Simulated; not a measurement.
# Al2O3: interstitial Li

Aim: put interstitial Li into a supercell of Al2O3 (R-3 host), relax it, and see where its spin, its levels and any extra charge sit.

Program: an electronic-structure code. Level of theory: DFT PBE, scalar-relativistic, plane waves, PAW. These are calculated values, not measurements.

## (1) The starting structure

The structure is trigonal, space group R-3 (No. 148). The conventional cell has a = 4.798 Å, b = 4.798 Å, c = 13.388 Å, α = 90.00°, β = 90.00°, γ = 120.00°. Al (site symmetry -3) has 6 O at 1.91 Å in its first shell of neighbours. Al (site symmetry -3) has 6 O at 1.92 Å in its first shell of neighbours. Al (site symmetry 3) has 6 O at 1.83 to 2.00 Å in its first shell of neighbours. Around O (site symmetry 1) lie 4 Al at 1.83 to 2.00 Å.

Coordinates:

```
CELL_PARAMETERS angstrom
-4.79760 -2.76990 4.46271
4.79760 -2.76990 4.46271
0.00000 5.53979 4.46271
ATOMIC_POSITIONS crystal
Al 0.00000 0.00000 0.00000
Al 0.50000 0.50000 0.00000
Al 0.50000 0.00000 0.50000
Al 0.00000 0.50000 0.50000
Al 0.50000 0.50000 0.50000
Al 0.00000 0.00000 0.50000
Al 0.00000 0.50000 0.00000
Al 0.50000 0.00000 0.00000
Al 0.69320 0.69320 0.69320
Al 0.19320 0.19320 0.69320
Al 0.19320 0.69320 0.19320
Al 0.69320 0.19320 0.19320
Al 0.30680 0.30680 0.30680
Al 0.80680 0.80680 0.30680
Al 0.80680 0.30680 0.80680
Al 0.30680 0.80680 0.80680
O 0.41417 0.55820 0.25200
O 0.91417 0.05820 0.25200
O 0.91417 0.55820 0.75201
O 0.41417 0.05820 0.75201
O 0.44180 0.74799 0.58583
O 0.94180 0.24799 0.58583
O 0.94180 0.74799 0.08583
O 0.44180 0.24799 0.08583
O 0.74799 0.58583 0.44180
O 0.24799 0.08583 0.44180
O 0.24799 0.58583 0.94180
O 0.74799 0.08583 0.94180
O 0.25200 0.41417 0.55820
O 0.75201 0.91417 0.55820
O 0.75201 0.41417 0.05820
O 0.25200 0.91417 0.05820
O 0.55820 0.25200 0.41417
O 0.05820 0.75201 0.41417
O 0.05820 0.25200 0.91417
O 0.55820 0.75201 0.91417
O 0.58583 0.44180 0.74799
O 0.08583 0.94180 0.74799
O 0.08583 0.44180 0.24799
O 0.58583 0.94180 0.24799
```

The runs take a perfect supercell of 40 atoms; the defect goes to fractional position (0.667, 0.167, 0.667).

## (2) The perfect supercell

input.yaml reads:

```yaml
crystal:
  lattice:
    - [-4.7976, -2.769896, 4.462709]
    - [4.7976, -2.769896, 4.462709]
    - [0.0, 5.539791, 4.462709]
  atoms:
    - { symbol: Al, position: [0.0, 0.0, 0.0] }
    - { symbol: Al, position: [0.5, 0.5, 0.0] }
    - { symbol: Al, position: [0.5, 0.0, 0.5] }
    - { symbol: Al, position: [0.0, 0.5, 0.5] }
    - { symbol: Al, position: [0.5, 0.5, 0.5] }
    - { symbol: Al, position: [0.0, 0.0, 0.5] }
    - { symbol: Al, position: [0.0, 0.5, 0.0] }
    - { symbol: Al, position: [0.5, 0.0, 0.0] }
    - { symbol: Al, position: [0.693198, 0.693198, 0.693198] }
    - { symbol: Al, position: [0.193198, 0.193198, 0.693198] }
    - { symbol: Al, position: [0.193198, 0.693198, 0.193198] }
    - { symbol: Al, position: [0.693198, 0.193198, 0.193198] }
    - { symbol: Al, position: [0.306802, 0.306802, 0.306802] }
    - { symbol: Al, position: [0.806802, 0.806802, 0.306802] }
    - { symbol: Al, position: [0.806802, 0.306802, 0.806802] }
    - { symbol: Al, position: [0.306802, 0.806802, 0.806802] }
    - { symbol: O, position: [0.414167, 0.5582, 0.252005] }
    - { symbol: O, position: [0.914167, 0.0582, 0.252005] }
    - { symbol: O, position: [0.914167, 0.5582, 0.752005] }
    - { symbol: O, position: [0.414167, 0.0582, 0.752005] }
    - { symbol: O, position: [0.4418, 0.747995, 0.585833] }
    - { symbol: O, position: [0.9418, 0.247995, 0.585833] }
    - { symbol: O, position: [0.9418, 0.747995, 0.085833] }
    - { symbol: O, position: [0.4418, 0.247995, 0.085833] }
    - { symbol: O, position: [0.747995, 0.585833, 0.4418] }
    - { symbol: O, position: [0.247995, 0.085833, 0.4418] }
    - { symbol: O, position: [0.247995, 0.585833, 0.9418] }
    - { symbol: O, position: [0.747995, 0.085833, 0.9418] }
    - { symbol: O, position: [0.252005, 0.414167, 0.5582] }
    - { symbol: O, position: [0.752005, 0.914167, 0.5582] }
    - { symbol: O, position: [0.752005, 0.414167, 0.0582] }
    - { symbol: O, position: [0.252005, 0.914167, 0.0582] }
    - { symbol: O, position: [0.5582, 0.252005, 0.414167] }
    - { symbol: O, position: [0.0582, 0.752005, 0.414167] }
    - { symbol: O, position: [0.0582, 0.252005, 0.914167] }
    - { symbol: O, position: [0.5582, 0.752005, 0.914167] }
    - { symbol: O, position: [0.585833, 0.4418, 0.747995] }
    - { symbol: O, position: [0.085833, 0.9418, 0.747995] }
    - { symbol: O, position: [0.085833, 0.4418, 0.247995] }
    - { symbol: O, position: [0.585833, 0.9418, 0.247995] }
basis:
  ecutwfc: 420
  fft_grid_basis: typed
kpoints:
  mp_grid: { grid: [3, 3, 3] }
hamiltonian:
  xc: pbe
  pseudopotentials: { kind: paw }
scf:
  occupations: { method: gaussian, width: 0.05 }
output:
  forces: true
  stress: false
  eigenvalues: true
  bader: false
  write_density: true
  volumetric_format: npy
```

The run is started by

```sh
$ dft run input.yaml --threads 4 --pin off --max-ram 10240MiB --backend cpu --events-out ev --progress --plain --runs-dir out
```

Standard output, shortened:

```text
Warning: RAYON_NUM_THREADS=4 ignored (pool sized by the plan → 4); use --threads N
[...]
Pseudopotentials: kind: paw
Pseudopotential: Al, paw, valence charge 3, recommended cutoff 420 eV (normal), Al.paw
Pseudopotential: O, paw, valence charge 6, recommended cutoff 420 eV (normal), O.paw
Functional definition: PBE
[...]
Crystal: 40 atoms, lattice volume = 355.826 Å³
Basis set: ecut = 420 eV, 6945 PW (Γ), exchange–correlation on 96×96×96 points (8 copies of the dense FFT grid, shifted against one another)
Bands: 136, of which v1, the nominal top of the filled ones, is band 96 counted from 1 (95 counted from 0)
Symmetry: 24 space group operations
Space group: R-3 (ITA 148), of the structure as read, at distance tolerance 7.1e-5 Å
[...]
SCF iter   7: F=-22275.565553 eV  HF=-22275.565553 eV  |F-HF|=5.10e-9  |Δ(HF+E_count)|=   1.86e-7  Δρ=9.85e-7  dr2=2.72e-9  ethr=5.21e-11  ⟨swp⟩=11.8  Hψ=2867  notcnv=0
[...]
SCF converged after 7 iterations
Free energy (F): -22275.565553 eV
[...]
E sigma→0 (E₀):  -22275.565553 eV
Fermi energy:    10.008799 eV
[...]
--- Forces (eV/Å), atoms counted from 1 ---
  atom   1  Al    -0.00000000     0.00000000     0.00000000
  atom   2  Al     0.00000000     0.00000000     0.00000000
  atom   3  Al     0.00000000    -0.00000000    -0.00000000
  atom   4  Al    -0.00000000     0.00000000    -0.00000000
  atom   5  Al    -0.00000000     0.00000000     0.00000000
  atom   6  Al     0.00000000     0.00000000     0.00000000
  atom   7  Al    -0.00000000     0.00000000     0.00000000
  atom   8  Al     0.00000000     0.00000000    -0.00000000
[...]
--- Band table (eV; the first three rows and the last of 6) ---
[...]
```

It took 6.2 s on 4 threads of AMD EPYC 7R43 (Zen 3), shared host; peak memory 1.4 GiB.

## (3) Relaxing the defect cell

Atoms within 3.2 Å of the site are nudged at random by about 0.03 Å, and the nearest get small starting moments, so that symmetry and spin can break.

input.yaml reads:

```yaml
crystal:
  lattice:
    - [-4.7976, -2.769896, 4.462709]
    - [4.7976, -2.769896, 4.462709]
    - [0.0, 5.539791, 4.462709]
  atoms:
    - { symbol: Al, position: [0.0, 0.0, 0.0] }
    - { symbol: Al, position: [0.5, 0.5, 0.0] }
    - { symbol: Al, position: [0.5007435646, 0.00023106, 0.497761796] }
    - { symbol: Al, position: [0.0, 0.5, 0.5] }
    - { symbol: Al, position: [0.4988682435, 0.5019230506, 0.5005204988] }
    - { symbol: Al, position: [0.0043378733, 0.0070605961, 0.4918283688] }
    - { symbol: Al, position: [0.0, 0.5, 0.0] }
    - { symbol: Al, position: [0.5035455855, -0.0039255878, -0.0050194565] }
    - { symbol: Al, position: [0.693198, 0.693198, 0.693198] }
    - { symbol: Al, position: [0.193198, 0.193198, 0.693198] }
    - { symbol: Al, position: [0.193198, 0.693198, 0.193198] }
    - { symbol: Al, position: [0.693198, 0.193198, 0.193198] }
    - { symbol: Al, position: [0.306802, 0.306802, 0.306802] }
    - { symbol: Al, position: [0.806802, 0.806802, 0.306802] }
    - { symbol: Al, position: [0.8032348188, 0.308326827, 0.8083937193], spin: 0.5 }
    - { symbol: Al, position: [0.306802, 0.806802, 0.806802] }
    - { symbol: O, position: [0.414167, 0.5582, 0.252005] }
    - { symbol: O, position: [0.914167, 0.0582, 0.252005] }
    - { symbol: O, position: [0.914167, 0.5582, 0.752005] }
    - { symbol: O, position: [0.4133100518, 0.0626062676, 0.7565514244], spin: 0.5 }
    - { symbol: O, position: [0.4418, 0.747995, 0.585833] }
    - { symbol: O, position: [0.9353849818, 0.2499171428, 0.5972940622], spin: 0.5 }
    - { symbol: O, position: [0.9418, 0.747995, 0.085833] }
    - { symbol: O, position: [0.4418, 0.247995, 0.085833] }
    - { symbol: O, position: [0.747995, 0.585833, 0.4418] }
    - { symbol: O, position: [0.247995, 0.085833, 0.4418] }
    - { symbol: O, position: [0.247995, 0.585833, 0.9418] }
    - { symbol: O, position: [0.7513994382, 0.0845723087, 0.9433525295], spin: 0.5 }
    - { symbol: O, position: [0.252005, 0.414167, 0.5582] }
    - { symbol: O, position: [0.7560593523, 0.9124126322, 0.5580213917], spin: 0.5 }
    - { symbol: O, position: [0.752005, 0.414167, 0.0582] }
    - { symbol: O, position: [0.252005, 0.914167, 0.0582] }
    - { symbol: O, position: [0.5645948782, 0.2535620042, 0.408609881], spin: 0.5 }
    - { symbol: O, position: [0.0582, 0.752005, 0.414167] }
    - { symbol: O, position: [0.0582, 0.252005, 0.914167] }
    - { symbol: O, position: [0.5582, 0.752005, 0.914167] }
    - { symbol: O, position: [0.5774416002, 0.4347778567, 0.7450186983], spin: 0.5 }
    - { symbol: O, position: [0.085833, 0.9418, 0.747995] }
    - { symbol: O, position: [0.085833, 0.4418, 0.247995] }
    - { symbol: O, position: [0.585833, 0.9418, 0.247995] }
    - { symbol: Li, position: [0.6701174285, 0.1647680749, 0.6687356459], spin: 0.5 }
magnetization:
  spin_polarized: true
basis:
  ecutwfc: 420
  fft_grid_basis: typed
kpoints:
  mp_grid: { grid: [3, 3, 3] }
hamiltonian:
  xc: pbe
  pseudopotentials: { kind: paw }
scf:
  occupations: { method: gaussian, width: 0.05 }
output:
  forces: true
  stress: false
  eigenvalues: false
  bader: false
  write_density: false
  volumetric_format: npy
  populations: true
relax:
  adjacent_minimum: "off"
  max_steps: 30
  f_tol: 0.05
```

The run is started by

```sh
$ dft run input.yaml --threads 4 --pin off --max-ram 10240MiB --backend cpu --events-out ev --progress --plain --runs-dir out
```

Standard output:

```text
settings of this run that can trade accuracy for cost: output.eigenvalues: false. Do not mix this run's numbers with those of runs without the same settings; the input reference describes each key
Warning: RAYON_NUM_THREADS=4 ignored (pool sized by the plan → 4); use --threads N
Engine: dft, x86_64-unknown-linux-gnu
Pseudopotentials: kind: paw
Pseudopotential: Al, paw, valence charge 3, recommended cutoff 420 eV (normal), Al.paw
Pseudopotential: O, paw, valence charge 6, recommended cutoff 420 eV (normal), O.paw
Pseudopotential: Li, paw, valence charge 3, recommended cutoff 420 eV (normal), Li.paw
Functional definition: PBE
  parameter kappa = 0.804
  parameter beta = 0.06672455060314922
  exchange = pbe_x(kappa = kappa, mu = beta*pi^2/3)
  correlation = pbe_c(beta = beta)
Crystal: 41 atoms, lattice volume = 355.826 Å³
Basis set: ecut = 420 eV, 6945 PW (Γ), exchange–correlation on 96×96×96 points (8 copies of the dense FFT grid, shifted against one another)
Bands: 141, of which v1, the nominal top of the filled ones, is band 98 counted from 1 (97 counted from 0)
Symmetry: 1 space group operations
Space group: P1 (ITA 1), of the structure as read, at distance tolerance 7.1e-5 Å
Magnetic group: BNS 1.1 (UNI 1), of the structure as read, at distance tolerance 7.1e-5 Å
k-points: 14 of 27 (time reversal used)
Non-local potential: Al, projectors of the file, l = 0: 2, l = 1: 2, l = 2: 1
Non-local potential: O, projectors of the file, l = 0: 2, l = 1: 2, l = 2: 1
Non-local potential: Li, projectors of the file, l = 0: 3, l = 1: 2, l = 2: 1
PAW form: soft (Blöchl's): semilocal exchange-correlation on the pseudo side does not see the compensation charge
PAW one-centre angular grid: Al, 110 points (default); XC on 64 Gauss nodes
PAW one-centre angular grid: O, 110 points (default); XC on 64 Gauss nodes
PAW one-centre angular grid: Li, 110 points (default); XC on 64 Gauss nodes
Initial density: superposition of atomic densities (chi_scale 0.1, normalization cell, long waves kept (reshape's long-wave potential 0.18 eV rms))
Starting moments: Σ|m| = 4 μB on 8 of 41 sites
Initial wavefunctions: pseudopotential atomic-orbital guess
Functional: x = pbe(κ = 0.804, μ = 0.2195149727645171), c = pbe(β = 0.06672455060314922)
SCF iter   1: F=—  HF=-22490.239540 eV  |F-HF|=—  |Δ(HF+E_count)|=         —  Δρ=7.23e-2 (↑5.66e-2 ↓7.23e-2)  dr2=5.34e1  dr2_m=1.49e0  M=0.481 μB ∫|m|=0.717 μB  β_m=0.30  ethr=3.10e-3  ⟨swp⟩=7.1  Hψ=19133  notcnv=0  defer=406
preconditioner: auto → Resta (q_TF=auto, 2.468 Å⁻¹)  ε∞=3.2  [insulator: Δε(μ)=0.060 eV  Ē_g=18.340 eV  σ=0.050 eV  W_gap=0.57  n_scr=92 (ndim 8)  ℏωp=27.3 eV  f_vac=0.000  D(μ)=3.21/eV (n_scr^D=12)  ε∞_Penn≈3.2]
spin=Collinear: Resta preconditioning applied to the charge; magnetization (m = ρ↑ − ρ↓) channel mixes plain (no charge-response kernel on spin).
SCF iter   2: F=—  HF=-22478.547094 eV  |F-HF|=—  |Δ(HF+E_count)|=    1.17e1  Δρ=3.76e-2 (↑2.83e-2 ↓3.76e-2)  dr2=1.34e1  dr2_m=8.28e-1  M=0.247 μB ∫|m|=0.469 μB  β_m=0.30  ethr=3.10e-3  ⟨swp⟩=2.0  Hψ=7294  notcnv=0  defer=1071
preconditioner: auto → Kerker (q_TF=auto, 2.468 Å⁻¹)  [metal: Δε(μ)=0.011 eV  Ē_g=17.837 eV  σ=0.050 eV  W_gap=0.12  n_scr=92 (ndim 8)  ℏωp=27.3 eV  f_vac=0.000  D(μ)=4.77/eV (n_scr^D=20)]
spin=Collinear: Kerker preconditioning applied to the charge; magnetization (m = ρ↑ − ρ↓) channel mixes plain (no charge-response kernel on spin).
SCF iter   3: F=—  HF=-22475.455229 eV  |F-HF|=—  |Δ(HF+E_count)|=    3.09e0  Δρ=2.06e-2 (↑2.06e-2 ↓1.95e-2)  dr2=2.10e0  dr2_m=4.58e-1  M=0.119 μB ∫|m|=0.345 μB  β_m=0.30  ethr=3.10e-3  ⟨swp⟩=3.1  Hψ=5776  notcnv=0  defer=1071
SCF iter   4: F=—  HF=-22475.244730 eV  |F-HF|=—  |Δ(HF+E_count)|=   2.10e-1  Δρ=9.07e-3 (↑8.72e-3 ↓9.07e-3)  dr2=8.85e-2  dr2_m=2.43e-1  M=0.088 μB ∫|m|=0.264 μB  β_m=0.30  ethr=1.08e-3  ⟨swp⟩=3.4  Hψ=6711  notcnv=0  defer=1061
[... 100 lines left out ...]
    - { symbol: Al, position: [0.6964755922606527, 0.6955727006870418, 0.6938973272826934] }
    - { symbol: Al, position: [0.19580369499990047, 0.19397748675023752, 0.6963828117439126] }
    - { symbol: Al, position: [0.19922609274782807, 0.6992177836127746, 0.19909458028054255] }
    - { symbol: Al, position: [0.6940510805166716, 0.1964543547063681, 0.19551901194604765] }
    - { symbol: Al, position: [0.3036093730163147, 0.30758820977547335, 0.3045103103807467] }
    - { symbol: Al, position: [0.8076037721111889, 0.8046811381717096, 0.3035011366583401] }
    - { symbol: Al, position: [0.8229052457422289, 0.32285001001257063, 0.8228140946045002] }
    - { symbol: Al, position: [0.30473971187334337, 0.8036262299031803, 0.8074526789487373] }
    - { symbol: O, position: [0.4180835226457067, 0.5569292518081734, 0.2533676531985426] }
    - { symbol: O, position: [0.9130692094112851, 0.05920962222703641, 0.25132073677166555] }
    - { symbol: O, position: [0.9195390639729879, 0.5642416034435148, 0.7555509631982068] }
    - { symbol: O, position: [0.41969940125970023, 0.05835864848285027, 0.7450200965422306] }
    - { symbol: O, position: [0.43440086827144064, 0.7412394937461233, 0.5845892934807393] }
    - { symbol: O, position: [0.9326460812803603, 0.24865134481308138, 0.5905989833042361] }
    - { symbol: O, position: [0.9435832197379191, 0.7512106948270033, 0.08365700349923733] }
    - { symbol: O, position: [0.4441396880204419, 0.24724785328368054, 0.08621965380062285] }
    - { symbol: O, position: [0.7472665338486166, 0.5863529747333871, 0.4439385521013388] }
    - { symbol: O, position: [0.24136335616280974, 0.08470357355216607, 0.43421867747567644] }
    - { symbol: O, position: [0.2511948675823322, 0.5838504768842094, 0.9434831737917302] }
    - { symbol: O, position: [0.7488773009512478, 0.09072733888012252, 0.9327391562580458] }
    - { symbol: O, position: [0.2514052668239638, 0.41294823448040585, 0.5590565645641323] }
    - { symbol: O, position: [0.7452457908958655, 0.9193937035664059, 0.5581275164114403] }
    - { symbol: O, position: [0.7557014818685578, 0.4195307880666425, 0.06414449053798643] }
    - { symbol: O, position: [0.25350346706458143, 0.918116538369165, 0.05689275886115386] }
    - { symbol: O, position: [0.5583268920041451, 0.24522590240245623, 0.4193896407889322] }
    - { symbol: O, position: [0.056983040594729306, 0.7534161551989582, 0.4180135635652705] }
    - { symbol: O, position: [0.06433143176700834, 0.2557085498618699, 0.9193567561415471] }
    - { symbol: O, position: [0.5592724156910189, 0.7514270839619744, 0.9128762486453771] }
    - { symbol: O, position: [0.5907762994677325, 0.4327652965460776, 0.7486711423923299] }
    - { symbol: O, position: [0.08643558526577522, 0.9441228126215181, 0.7471154836113848] }
    - { symbol: O, position: [0.08372728998121132, 0.4435188563866391, 0.2510400269879085] }
    - { symbol: O, position: [0.5847621850213932, 0.9344040049328223, 0.24111110365216615] }
    - { symbol: Li, position: [0.6557959966511877, 0.15497082913687643, 0.6544627953703586] }
--- Löwdin populations: 41 sites ---
  site symbol       q [e]    m [muB]
     0     Al      1.7396    -0.0000
     1     Al      1.7397    -0.0000
     2     Al      1.7812     0.0000
     3     Al      1.7397    -0.0000
     4     Al      1.7482     0.0000
     5     Al      1.7484    -0.0000
     6     Al      1.7258    -0.0000
     7     Al      1.7482    -0.0000
     8     Al      1.7235    -0.0000
     9     Al      1.7235    -0.0000
    10     Al      1.7302     0.0000
    11     Al      1.7236    -0.0000
    12     Al      1.7158     0.0000
    13     Al      1.7159     0.0000
    14     Al      1.8258    -0.0000
    15     Al      1.7160     0.0000
    16      O      6.8005     0.0000
    17      O      6.8010     0.0000
    18      O      6.7947     0.0000
    19      O      6.8361     0.0000
    20      O      6.8036     0.0000
    21      O      6.8130     0.0000
    22      O      6.8041     0.0000
    23      O      6.7981     0.0000
    24      O      6.7981    -0.0000
    25      O      6.8037     0.0000
    26      O      6.8042     0.0000
    27      O      6.8127    -0.0000
    28      O      6.8010     0.0000
    29      O      6.8366     0.0000
    30      O      6.7947     0.0000
    31      O      6.8005     0.0000
    32      O      6.8365     0.0000
    33      O      6.8005     0.0000
    34      O      6.7947     0.0000
    35      O      6.8009     0.0000
    36      O      6.8126    -0.0000
    37      O      6.7980     0.0000
    38      O      6.8041     0.0000
    39      O      6.8036     0.0000
    40     Li      2.1773     0.0000
  spilling = 0.008328 (of n_electrons = 195.000000)
settings of this run that can trade accuracy for cost: output.eigenvalues: false. Do not mix this run's numbers with those of runs without the same settings; the input reference describes each key
```

It took 3.5 min on 4 threads of AMD EPYC 7R43 (Zen 3), shared host; peak memory 1.9 GiB.

```tsv
step	energy from step 1 (eV)	largest force component (eV/Å)
1	0.000	6.452
2	-0.951	4.182
3	-1.545	0.738
4	-1.636	0.551
5	-1.696	0.041
6	-1.696	0.041
```

(Continued in part 2 of 4.)
